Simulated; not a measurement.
# B3C2Br: from a guess to a relaxed structure, part 2 of 3

Where does this trial cell of B3C2Br go when cell and atoms are let free?

DFT PBE, scalar-relativistic, plane waves, PAW. Earlier steps stand in the parts before.

## (4) Rough relaxation on the coarse mesh

input.yaml

```yaml
crystal:
  lattice:
    - [3.61362789, 0.0, 0.0]
    - [-1.80681394, 3.12949355, 0.0]
    - [0.0, 0.0, 7.23756536]
  atoms:
    - { symbol: B, position: [0.0, 0.0, 0.5] }
    - { symbol: B, position: [0.33333333, 0.66666667, 0.0] }
    - { symbol: B, position: [0.33333333, 0.66666667, 0.5] }
    - { symbol: C, position: [0.66666667, 0.33333333, 0.23765101] }
    - { symbol: C, position: [0.66666667, 0.33333333, 0.76234899] }
    - { symbol: Br, position: [0.0, 0.0, 0.0] }
basis:
  ecutwfc: 420
kpoints:
  mp_grid: { grid: [6, 6, 4] }
hamiltonian:
  xc: pbe
scf:
  occupations: { method: gaussian, width: 0.1 }
  lower_state_search: "off"
output:
  forces: true
  stress: true
  eigenvalues: true
relax:
  adjacent_minimum: "off"
  f_tol: 0.04
  max_steps: 70
  cell: { stress_tol: 0.4 }
```

Command:

```
dft run input.yaml --threads 1 --pin off --max-ram 2560MiB --backend cpu --events-out ev --progress --plain --runs-dir out
```

Standard output:

```text
Warning: RAYON_NUM_THREADS=1 ignored (pool sized by the plan → 1); use --threads N
Engine: dft, aarch64-unknown-linux-gnu
Pseudopotentials: kind: paw
Pseudopotential: B, paw, valence charge 3, recommended cutoff 420 eV (normal), B.paw
Pseudopotential: C, paw, valence charge 4, recommended cutoff 420 eV (normal), C.paw
Pseudopotential: Br, paw, valence charge 7, recommended cutoff 420 eV (normal), Br.paw
Functional definition: PBE
  parameter kappa = 0.804
  parameter beta = 0.06672455060314922
  exchange = pbe_x(kappa = kappa, mu = beta*pi^2/3)
  correlation = pbe_c(beta = beta)
Crystal: 6 atoms, lattice volume = 81.848 Å³
Basis set: ecut = 420 eV, 1561 PW (Γ), exchange–correlation on 50×50×100 points (8 copies of the dense FFT grid, shifted against one another)
Bands: 18, of which v1, the nominal top of the filled ones, is band 12 counted from 1 (11 counted from 0)
Symmetry: 12 space group operations
Space group: P-6m2 (ITA 187), of the structure as read, at distance tolerance 4.3e-5 Å
k-points: 21 of 144 (time reversal used)
Non-local potential: B, projectors of the file, l = 0: 2, l = 1: 2, l = 2: 1
Non-local potential: C, projectors of the file, l = 0: 2, l = 1: 2, l = 2: 1
Non-local potential: Br, projectors of the file, l = 0: 2, l = 1: 2, l = 2: 2
PAW form: soft (Blöchl's): semilocal exchange-correlation on the pseudo side does not see the compensation charge
PAW one-centre angular grid: B, 110 points (default); XC on 64 Gauss nodes
PAW one-centre angular grid: C, 110 points (default); XC on 64 Gauss nodes
PAW one-centre angular grid: Br, 110 points (default); XC on 64 Gauss nodes
Initial density: superposition of atomic densities (neutral atoms: chi_scale 0, normalization atom), corrected by the library's trained network
Initial wavefunctions: pseudopotential atomic-orbital guess
Functional: x = pbe(κ = 0.804, μ = 0.2195149727645171), c = pbe(β = 0.06672455060314922)
SCF iter   1: F=—  HF=-3732.936913 eV  |F-HF|=—  |Δ(HF+E_count)|=         —  Δρ=6.67e-3  dr2=5.35e-2  ethr=1.77e-3  ⟨swp⟩=6.7  Hψ=2109  notcnv=0
preconditioner: auto → Resta (q_TF=auto, 2.224 Å⁻¹)  ε∞=7.6  [insulator: Δε(μ)=0.130 eV  Ē_g=7.833 eV  σ=0.100 eV  W_gap=0.64  n_scr=22 (ndim 8)  ℏωp=20.1 eV  f_vac=0.000  D(μ)=3.19/eV (n_scr^D=36)  ε∞_Penn≈7.6]
SCF iter   2: F=—  HF=-3732.932401 eV  |F-HF|=—  |Δ(HF+E_count)|=   4.51e-3  Δρ=3.42e-3  dr2=1.43e-2  ethr=2.23e-4  ⟨swp⟩=1.5  Hψ=598  notcnv=0
SCF iter   3: F=—  HF=-3732.931417 eV  |F-HF|=—  |Δ(HF+E_count)|=   9.84e-4  Δρ=4.21e-4  dr2=2.72e-4  ethr=5.95e-5  ⟨swp⟩=2.1  Hψ=522  notcnv=0
SCF iter   4: F=—  HF=-3732.931459 eV  |F-HF|=—  |Δ(HF+E_count)|=   4.19e-5  Δρ=1.71e-4  dr2=2.39e-5  ethr=1.13e-6  ⟨swp⟩=2.2  Hψ=563  notcnv=0
SCF iter   5: F=—  HF=-3732.931494 eV  |F-HF|=—  |Δ(HF+E_count)|=   3.52e-5  Δρ=2.85e-5  dr2=1.02e-6  ethr=9.94e-8  ⟨swp⟩=2.5  Hψ=601  notcnv=0
SCF iter   6: F=-3732.931495 eV  HF=-3732.931495 eV  |F-HF|=3.47e-9  |Δ(HF+E_count)|=   3.84e-7  Δρ=7.11e-6  dr2=6.75e-8  ethr=4.17e-10  ⟨swp⟩=8.9  Hψ=2154  notcnv=0
SCF 1 converged in 6 iterations: F = -3732.931495 eV  dr2 = 6.75e-8
relax step   1: F+E_penalty+E_count = -3732.93149453 eV  Δ(F+E_penalty+E_count) = +0.000e0 eV  max|allowed force component| = 5.682e-1 eV/Å  Δτ_max = 0.0000 Å  P = -16.155 GPa  Ω = 81.848 Å³  (6 SCF iters, dr2 threshold 1.00e-7 eV, accepted)
Crystal: 6 atoms, lattice volume = 73.547 Å³
Basis set: ecut = 420 eV, 1421 PW (Γ), exchange–correlation on 50×50×100 points (8 copies of the dense FFT grid, shifted against one another)
Initial density: handed on by an earlier stage of this run
Initial wavefunctions: those handed on with the density
iter 1 solved again at ethr=3.04e-3 eV; its pass at ethr=3.10e-3 eV (dr2=7.30e-1 eV) is discarded
SCF iter   1: F=—  HF=-3733.910100 eV  |F-HF|=—  |Δ(HF+E_count)|=         —  Δρ=1.26e-2  dr2=7.31e-1  ethr=3.04e-3  ⟨swp⟩=1.0  Hψ=2606  notcnv=0
preconditioner: auto → Kerker (q_TF=auto, 2.264 Å⁻¹)  [metal: Δε(μ)=0.035 eV  Ē_g=8.294 eV  σ=0.100 eV  W_gap=0.19  n_scr=22 (ndim 8)  ℏωp=21.2 eV  f_vac=0.000  D(μ)=3.99/eV (n_scr^D=36)]
SCF iter   2: F=—  HF=-3733.848596 eV  |F-HF|=—  |Δ(HF+E_count)|=   6.15e-2  Δρ=6.68e-3  dr2=2.22e-1  ethr=3.04e-3  ⟨swp⟩=1.0  Hψ=378  notcnv=0
SCF iter   3: F=—  HF=-3733.826318 eV  |F-HF|=—  |Δ(HF+E_count)|=   2.23e-2  Δρ=2.68e-3  dr2=1.05e-2  ethr=9.26e-4  ⟨swp⟩=1.4  Hψ=476  notcnv=0
SCF iter   4: F=—  HF=-3733.824894 eV  |F-HF|=—  |Δ(HF+E_count)|=   1.42e-3  Δρ=1.00e-3  dr2=3.72e-3  ethr=4.38e-5  ⟨swp⟩=1.9  Hψ=519  notcnv=0
SCF iter   5: F=—  HF=-3733.824708 eV  |F-HF|=—  |Δ(HF+E_count)|=   1.86e-4  Δρ=5.95e-4  dr2=1.24e-3  ethr=1.55e-5  ⟨swp⟩=1.1  Hψ=370  notcnv=0
SCF iter   6: F=—  HF=-3733.824609 eV  |F-HF|=—  |Δ(HF+E_count)|=   9.86e-5  Δρ=1.91e-4  dr2=1.25e-4  ethr=5.18e-6  ⟨swp⟩=1.2  Hψ=364  notcnv=0
SCF iter   7: F=—  HF=-3733.824602 eV  |F-HF|=—  |Δ(HF+E_count)|=   7.01e-6  Δρ=2.22e-5  dr2=1.44e-6  ethr=5.22e-7  ⟨swp⟩=1.4  Hψ=375  notcnv=0
SCF iter   8: F=-3733.824602 eV  HF=-3733.824602 eV  |F-HF|=1.23e-9  |Δ(HF+E_count)|=   2.83e-7  Δρ=2.60e-6  dr2=6.53e-9  ethr=2.50e-9  ⟨swp⟩=8.5  Hψ=2032  notcnv=0
SCF 2 converged in 8 iterations: F = -3733.824602 eV  dr2 = 6.53e-9
relax step   2: F+E_penalty+E_count = -3733.82460185 eV  Δ(F+E_penalty+E_count) = -8.931e-1 eV  max|allowed force component| = 9.162e-1 eV/Å  Δτ_max = 0.0780 Å  P = -13.189 GPa  Ω = 73.547 Å³  energy of the carried Pulay correction = +1.007e-2 eV  (8 SCF iters, dr2 threshold 6.00e-7 eV, accepted)
Crystal: 6 atoms, lattice volume = 65.605 Å³
Basis set: ecut = 420 eV, 1305 PW (Γ), exchange–correlation on 50×50×100 points (8 copies of the dense FFT grid, shifted against one another)
iter 1 solved again at ethr=2.59e-3 eV; its pass at ethr=3.10e-3 eV (dr2=6.21e-1 eV) is discarded
SCF iter   1: F=—  HF=-3734.840486 eV  |F-HF|=—  |Δ(HF+E_count)|=         —  Δρ=1.55e-2  dr2=6.23e-1  ethr=2.59e-3  ⟨swp⟩=1.0  Hψ=2725  notcnv=0
preconditioner: auto → Kerker (q_TF=auto, 2.307 Å⁻¹)  [metal: Δε(μ)=0.060 eV  Ē_g=8.889 eV  σ=0.100 eV  W_gap=0.32  n_scr=10 (ndim 8)  ℏωp=22.5 eV  f_vac=0.000  D(μ)=3.31/eV (n_scr^D=36)]
SCF iter   2: F=—  HF=-3734.782463 eV  |F-HF|=—  |Δ(HF+E_count)|=   5.80e-2  Δρ=8.46e-3  dr2=2.09e-1  ethr=2.59e-3  ⟨swp⟩=1.1  Hψ=381  notcnv=0
SCF iter   3: F=—  HF=-3734.752143 eV  |F-HF|=—  |Δ(HF+E_count)|=   3.03e-2  Δρ=1.53e-3  dr2=3.03e-3  ethr=8.70e-4  ⟨swp⟩=1.7  Hψ=534  notcnv=0
SCF iter   4: F=—  HF=-3734.751607 eV  |F-HF|=—  |Δ(HF+E_count)|=   5.35e-4  Δρ=2.68e-4  dr2=4.06e-5  ethr=1.26e-5  ⟨swp⟩=2.2  Hψ=632  notcnv=0  defer=1
SCF iter   5: F=—  HF=-3734.751625 eV  |F-HF|=—  |Δ(HF+E_count)|=   1.82e-5  Δρ=4.89e-5  dr2=1.76e-6  ethr=1.69e-7  ⟨swp⟩=2.2  Hψ=614  notcnv=0  defer=1
SCF iter   6: F=-3734.751626 eV  HF=-3734.751626 eV  |F-HF|=1.83e-8  |Δ(HF+E_count)|=   4.98e-7  Δρ=9.22e-6  dr2=5.10e-8  ethr=2.50e-9  ⟨swp⟩=8.9  Hψ=2233  notcnv=0
SCF 3 converged in 6 iterations: F = -3734.751626 eV  dr2 = 5.10e-8
relax step   3: F+E_penalty+E_count = -3734.75162600 eV  Δ(F+E_penalty+E_count) = -9.270e-1 eV  max|allowed force component| = 1.334e0 eV/Å  Δτ_max = 0.1478 Å  P = -8.132 GPa  Ω = 65.605 Å³  energy of the carried Pulay correction = +2.076e-2 eV  (6 SCF iters, dr2 threshold 6.00e-7 eV, accepted)
[... from here on, the SCF cycles and remarks between the steps are left out ...]
relax step   4: F+E_penalty+E_count = -3735.38145215 eV  Δ(F+E_penalty+E_count) = -6.298e-1 eV  max|allowed force component| = 1.247e0 eV/Å  Δτ_max = 0.1952 Å  P = -3.013 GPa  Ω = 60.589 Å³  energy of the carried Pulay correction = +2.813e-2 eV  (6 SCF iters, dr2 threshold 6.00e-7 eV, accepted)
relax step   5: F+E_penalty+E_count = -3735.87239136 eV  Δ(F+E_penalty+E_count) = -4.909e-1 eV  max|allowed force component| = 1.588e0 eV/Å  Δτ_max = 0.1951 Å  P = +3.813 GPa  Ω = 58.338 Å³  energy of the carried Pulay correction = +3.161e-2 eV  (6 SCF iters, dr2 threshold 6.00e-7 eV, accepted)
relax step   6: F+E_penalty+E_count = -3736.61082287 eV  Δ(F+E_penalty+E_count) = -7.384e-1 eV  max|allowed force component| = 2.759e0 eV/Å  Δτ_max = 0.1950 Å  P = +8.631 GPa  Ω = 58.210 Å³  energy of the carried Pulay correction = +3.182e-2 eV  (8 SCF iters, dr2 threshold 6.00e-7 eV, accepted)
relax step   7: F+E_penalty+E_count = -3737.40263911 eV  Δ(F+E_penalty+E_count) = -7.918e-1 eV  max|allowed force component| = 6.117e-1 eV/Å  Δτ_max = 0.1988 Å  P = +11.906 GPa  Ω = 58.500 Å³  energy of the carried Pulay correction = +3.136e-2 eV  (6 SCF iters, dr2 threshold 6.00e-7 eV, accepted)
relax step   8: F+E_penalty+E_count = -3737.70117557 eV  Δ(F+E_penalty+E_count) = -2.985e-1 eV  max|allowed force component| = 5.758e-1 eV/Å  Δτ_max = 0.0822 Å  P = +2.415 GPa  Ω = 65.345 Å³  energy of the carried Pulay correction = +2.113e-2 eV  (6 SCF iters, dr2 threshold 6.00e-7 eV, accepted)
relax step   9: F+E_penalty+E_count = -3737.67976301 eV  Δ(F+E_penalty+E_count) = +2.141e-2 eV  max|allowed force component| = 1.182e0 eV/Å  Δτ_max = 0.0365 Å  P = -1.815 GPa  Ω = 67.033 Å³  energy of the carried Pulay correction = +1.875e-2 eV  (7 SCF iters, dr2 threshold 6.00e-7 eV, rejected (line search))
relax step  10: F+E_penalty+E_count = -3737.71756194 eV  Δ(F+E_penalty+E_count) = -1.639e-2 eV  max|allowed force component| = 3.992e-2 eV/Å  Δτ_max = 0.0077 Å  P = +1.098 GPa  Ω = 65.950 Å³  energy of the carried Pulay correction = +2.027e-2 eV  (7 SCF iters, accepted)
relax step  11: F+E_penalty+E_count = -3737.73680847 eV  Δ(F+E_penalty+E_count) = -1.925e-2 eV  max|allowed force component| = 8.068e-2 eV/Å  Δτ_max = 0.0145 Å  P = +0.035 GPa  Ω = 67.568 Å³  energy of the carried Pulay correction = +1.801e-2 eV  (6 SCF iters, dr2 threshold 6.00e-7 eV, accepted)
relax step  12: F+E_penalty+E_count = -3737.75226215 eV  Δ(F+E_penalty+E_count) = -1.545e-2 eV  max|allowed force component| = 1.627e-1 eV/Å  Δτ_max = 0.0243 Å  P = -0.109 GPa  Ω = 69.064 Å³  energy of the carried Pulay correction = +1.596e-2 eV  (7 SCF iters, dr2 threshold 6.00e-7 eV, accepted)
relax step  13: F+E_penalty+E_count = -3737.75823866 eV  Δ(F+E_penalty+E_count) = -5.977e-3 eV  max|allowed force component| = 3.986e-2 eV/Å  Δτ_max = 0.0046 Å  P = +0.158 GPa  Ω = 69.246 Å³  energy of the carried Pulay correction = +1.572e-2 eV  (6 SCF iters, dr2 threshold 6.00e-7 eV, accepted)
Basis set: ecut = 420 eV, 1355 PW (Γ), exchange–correlation on 48×48×96 points (8 copies of the dense FFT grid, shifted against one another)
Initial wavefunctions: pseudopotential atomic-orbital guess (no wavefunctions were taken with the density)
iter 1 solved again at ethr=2.31e-6 eV; its pass at ethr=3.10e-3 eV (dr2=5.53e-4 eV) is discarded
SCF iter   1: F=—  HF=-3737.750103 eV  |F-HF|=—  |Δ(HF+E_count)|=         —  Δρ=3.33e-4  dr2=1.05e-5  ethr=2.31e-6  ⟨swp⟩=3.5  Hψ=3226  notcnv=0
preconditioner: auto → Kerker (q_TF=auto, 2.287 Å⁻¹)  [metal: Δε(μ)=0.035 eV  Ē_g=10.384 eV  σ=0.100 eV  W_gap=0.19  n_scr=10 (ndim 8)  ℏωp=21.9 eV  f_vac=0.000  D(μ)=4.06/eV (n_scr^D=36)]
SCF iter   2: F=—  HF=-3737.750149 eV  |F-HF|=—  |Δ(HF+E_count)|=   4.59e-5  Δρ=1.77e-4  dr2=2.69e-6  ethr=4.39e-8  ⟨swp⟩=2.4  Hψ=599  notcnv=0
SCF iter   3: F=—  HF=-3737.750161 eV  |F-HF|=—  |Δ(HF+E_count)|=   1.18e-5  Δρ=1.08e-5  dr2=4.09e-8  ethr=1.12e-8  ⟨swp⟩=2.0  Hψ=613  notcnv=0
iter 4 did not close the SCF: its close was put off for the readings that it lacked (scf_convergence_deferred on its scf_iter line)
SCF iter   4: F=-3737.750161 eV  HF=-3737.750161 eV  |F-HF|=9.35e-10  |Δ(HF+E_count)|=   2.38e-8  Δρ=1.45e-6  dr2=2.81e-9  ethr=1.70e-10  ⟨swp⟩=2.4  Hψ=634  notcnv=0
iter 5 did not close the SCF: its close was put off for the readings that it lacked (scf_convergence_deferred on its scf_iter line)
SCF iter   5: F=-3737.750161 eV  HF=-3737.750161 eV  |F-HF|=2.32e-11  |Δ(HF+E_count)|=  8.78e-11  Δρ=5.24e-7  dr2=3.19e-10  ethr=1.17e-11  ⟨swp⟩=2.4  Hψ=633  notcnv=0
SCF iter   6: F=-3737.750161 eV  HF=-3737.750161 eV  |F-HF|=1.82e-12  |Δ(HF+E_count)|=  4.73e-11  Δρ=1.07e-7  dr2=1.55e-11  ethr=1.33e-12  ⟨swp⟩=3.2  Hψ=1466  notcnv=0
SCF 14 converged in 6 iterations: F = -3737.750161 eV  dr2 = 1.55e-11
relax step  14: F+E_penalty+E_count = -3737.75016083 eV  Δ(F+E_penalty+E_count) = +8.078e-3 eV  max|allowed force component| = 3.721e-2 eV/Å  Δτ_max = 0.0000 Å  P = -0.022 GPa  Ω = 69.246 Å³  stress off target by 2.08e-1 GPa  SCF on the basis re-selected at this cell (its energy is not comparable with the rows above)  (6 SCF iters)
basis re-selected at this cell: Δ(F+E_penalty+E_count) = +8.078e-3 eV, ΔP = -0.180 GPa vs the last step (what re-selecting the basis moved, of the pressure what is left beyond the Pulay correction that the steps carried, after the strain that the cell walked since its last selection, with what the two solves' SCF thresholds leave and, on support functions, any second-order correction that the steps lacked; it is no measure of the basis error at this ecutwfc). The dense FFT grid was sized anew with the basis: this SCF ran on 24×24×48 points, the steps before it on 25×25×50, so part of this shift can come from that change (see relax.cell in the input reference). This SCF's stress stands 2.08e-1 GPa from its target on what of the cell is left free (relax.cell.stress_tol is 4.00e-1 GPa) and its largest allowed force component is 3.72e-2 eV/Å (relax.f_tol is 4.00e-2 eV/Å): within both
SCF converged after 6 iterations
Free energy (F): -3737.750161 eV
Harris-Foulkes:  -3737.750161 eV  (|F-HF|=1.82e-12)
Internal energy: -3737.729836 eV  (E = F + TS)
E sigma→0 (E₀):  -3737.739998 eV
Entropy (-TS):   -0.020325 eV (-3.387 meV/atom)
Fermi energy:    7.615156 eV
--- Per-component energies (eV) ---
  E_band       = -1.835348
  E_kinetic    = 429.477649
  E_local      = -520.591933  (includes V_loc(G=0)·N_el)
  E_nonlocal   = 164.218085
  E_hartree    = 140.368070
  E_xc         = -448.354532
  E_vxc        = -326.085297  (∫ρ·V_xc dr)
  E_paw        = -2678.339037  (= ΣΔE_a)
  E_vpaw       = -29.589947  (= ΣTr[D̂ρ^β])
  E_aug_tail   = -0.000000  (compensation charges beyond the density's cutoff)
  E_ewald      = -824.508137
  E_smearing   = -0.020325  (= −TS)
  E_closure    = -0.000000  (closes the sum)
  Σ components = -3737.750161   (vs F -3737.750161, Δ=0.00e0)
--- Forces (eV/Å), atoms counted from 1 ---
  atom   1  B      0.00000000     0.00000000    -0.00000000
  atom   2  B      0.00000000     0.00000000     0.00000000
  atom   3  B     -0.00000000    -0.00000000     0.00000000
  atom   4  C     -0.00000000     0.00000000    -0.03720696
  atom   5  C     -0.00000000     0.00000000     0.03720696
  atom   6  Br    -0.00000000    -0.00000000    -0.00000000
  max |Σ_I F_I| component: 8.63e-16 eV/Å
--- Stress (GPa, compression-positive) ---
       -0.136630      -0.000000      -0.000000
       -0.000000      -0.136630       0.000000
       -0.000000       0.000000       0.208233
  P = ⅓ Tr σ = -0.0217 GPa (-0.217 kbar)
--- Band table (eV; the first three rows and the last of 21) ---
  k-point 0: bands = ["-12.7210", "-9.8376", "-1.6956", "0.7843", "0.7843", "1.4613", "2.8973", "2.9355", "2.9355", "5.4899", "5.7868", "5.7868", "6.4432", "8.4960", "8.4960", "10.2379", "10.2379", "10.5803"]
  k-point 1: bands = ["-12.7180", "-9.8497", "-1.4165", "0.7269", "0.7850", "0.7850", "2.9370", "2.9370", "3.2507", "5.7127", "5.7840", "5.7840", "6.4787", "8.4516", "8.4516", "10.3066", "10.3066", "10.5720"]
  k-point 2: bands = ["-12.7151", "-9.8617", "-0.9101", "-0.0782", "0.7856", "0.7856", "2.9381", "2.9381", "3.4414", "5.7812", "5.7812", "5.9206", "6.5463", "8.4099", "8.4099", "10.3727", "10.3727", "10.5657"]
  k-point 20: bands = ["-11.3501", "-8.1456", "-3.8530", "-2.5771", "-2.5678", "-2.5479", "1.7420", "2.4576", "5.1756", "5.4150", "5.4830", "6.7312", "8.4209", "10.7149", "10.7270", "10.8334", "11.2580", "13.6501"]
--- Relaxed structure (13 steps of the walk, 12 accepted, 1 SCFs on fresh bases) ---
  F+E_penalty+E_count = -3737.75016083 eV   max|allowed force component| = 3.721e-2 eV/Å   (the final SCF, on the basis selected at the relaxed cell)
  cell:  # Å, volume = 69.2457 Å³
    - [3.40254367702487, -2.718126377952285e-9, 6.964897017870748e-18]
    - [-1.7012718361584684, 2.9466892631487145, -3.482448504116873e-18]
    - [1.394966469919467e-17, 1.7389820477785634e-32, 6.906451543660437]
  atoms:
    - { symbol: B, position: [-1.617781153285278e-32, -6.381487379595585e-33, 0.49999999999999994] }
    - { symbol: B, position: [0.3333333333333333, 0.6666666666666666, 4.768896618172531e-33] }
    - { symbol: B, position: [0.3333333333333333, 0.6666666666666666, 0.49999999999999994] }
    - { symbol: C, position: [0.6666666666666667, 0.3333333333333333, 0.3934895268990127] }
    - { symbol: C, position: [0.6666666666666667, 0.3333333333333333, 0.6065104731009874] }
    - { symbol: Br, position: [1.2033788046534533e-32, -3.581359760512837e-33, 3.378015875067101e-33] }
```

It took 45 s on 1 thread of Arm Neoverse V2, shared host; peak memory 0.35 GiB.

Step by step:

| step | E - E(step 1) (eV/cell) | largest force component (eV/Å) | pressure (GPa) | volume (Å³) |
| --- | --- | --- | --- | --- |
| 1 | 0.0000 | 0.5682 | -16.15 | 81.85 |
| 2 | -0.8931 | 0.9162 | -13.19 | 73.55 |
| 3 | -1.8201 | 1.3336 | -8.13 | 65.60 |
| 4 | -2.4500 | 1.2471 | -3.01 | 60.59 |
| 5 | -2.9409 | 1.5875 | 3.81 | 58.34 |
| 6 | -3.6793 | 2.7589 | 8.63 | 58.21 |
| 7 | -4.4711 | 0.6117 | 11.91 | 58.50 |
| 8 | -4.7697 | 0.5758 | 2.41 | 65.35 |
| 9 | -4.7483 | 1.1823 | -1.82 | 67.03 |
| 10 | -4.7861 | 0.0399 | 1.10 | 65.95 |
| 11 | -4.8053 | 0.0807 | 0.03 | 67.57 |
| 12 | -4.8208 | 0.1627 | -0.11 | 69.06 |
| 13 | -4.8267 | 0.0399 | 0.16 | 69.25 |
| 14 | -4.8187 | 0.0372 | -0.02 | 69.25 |

Step 1 is the start. Step 14 repeats the geometry before it on a plane-wave basis chosen anew for that cell, so its energy need not be comparable with the rows above. Step 9 was tried and not accepted.

|  | before | after | change |
| --- | --- | --- | --- |
| a (Å) | 3.614 | 3.403 | -5.8 % |
| b (Å) | 3.614 | 3.403 | -5.8 % |
| c (Å) | 7.238 | 6.906 | -4.6 % |
| volume (Å³/atom) | 13.64 | 11.54 | -15.4 % |
| shortest distance (Å) | 2.086 | 1.471 | -29.5 % |
| space group (0.01 Å) | P-6m2 | P-6m2 | same |

Forces and stress were held to the start's 12 operations: a distortion of lower symmetry was not tested.

## (5) Spin check on a coarse mesh

input.yaml

```yaml
crystal:
  lattice:
    - [3.402543677, 0.0, 0.0]
    - [-1.7012718385, 2.9466892618, 0.0]
    - [0.0, 0.0, 6.9064515437]
  atoms:
    - { symbol: B, position: [0.0, 0.0, 0.5] }
    - { symbol: B, position: [0.3333333333, 0.6666666667, 0.0] }
    - { symbol: B, position: [0.3333333333, 0.6666666667, 0.5] }
    - { symbol: C, position: [0.6666666667, 0.3333333333, 0.3934895269], spin: 1.0 }
    - { symbol: C, position: [0.6666666667, 0.3333333333, 0.6065104731], spin: 1.0 }
    - { symbol: Br, position: [0.0, 0.0, 0.0] }
basis:
  ecutwfc: 420
kpoints:
  mp_grid: { grid: [6, 6, 4] }
hamiltonian:
  xc: pbe
scf:
  occupations: { method: gaussian, width: 0.1 }
  lower_state_search: "off"
output:
  forces: true
  stress: true
  eigenvalues: true
  populations: true
magnetization:
  spin_polarized: true
```

Command:

```
dft run input.yaml --threads 1 --pin off --max-ram 2560MiB --backend cpu --events-out ev --progress --plain --runs-dir out
```

Standard output (excerpt; [...] marks lines left out):

```text
[...]
SCF converged after 26 iterations
Magnetization: 0.1040 μB (12.0520 up, 11.9480 down)
Absolute magnetization: 0.1096 μB (∫|ρ↑−ρ↓|, with the PAW one-centre terms)
Spin contamination: 0.0005 ħ² per cell (⟨S²⟩ above its minimum at these occupations)
[...]
--- Löwdin populations: 6 sites ---
  site symbol       q [e]    m [muB]
     0      B      2.9932     0.0396
     1      B      3.5650    -0.0022
     2      B      2.9670     0.0400
     3      C      4.1305     0.0122
     4      C      4.1305     0.0122
     5     Br      5.9177     0.0002
  spilling = 0.012337 (of n_electrons = 24.000000)
```

It took 14 s on 1 thread of Arm Neoverse V2, shared host; peak memory 0.34 GiB.

Site by site:

```tsv
atom	moment in the atom's sphere (μB)	Löwdin electrons
B1	0.02	2.99
B2	0.00	3.56
B3	0.02	2.97
C4	0.01	4.13
C5	0.01	4.13
Br6	0.00	5.92
```

The Löwdin counts miss 0.30 of the 24 electrons, which the atomic orbitals do not span, so they are no charges.

The same cell is solved with trial moments on C. The largest site moment that stays is 0.02 μB and the cell's total 0.10 μB. The workflow keeps spin only above 0.25 μB on a site, so the next run goes without spin.

[end of part 2 of 3]
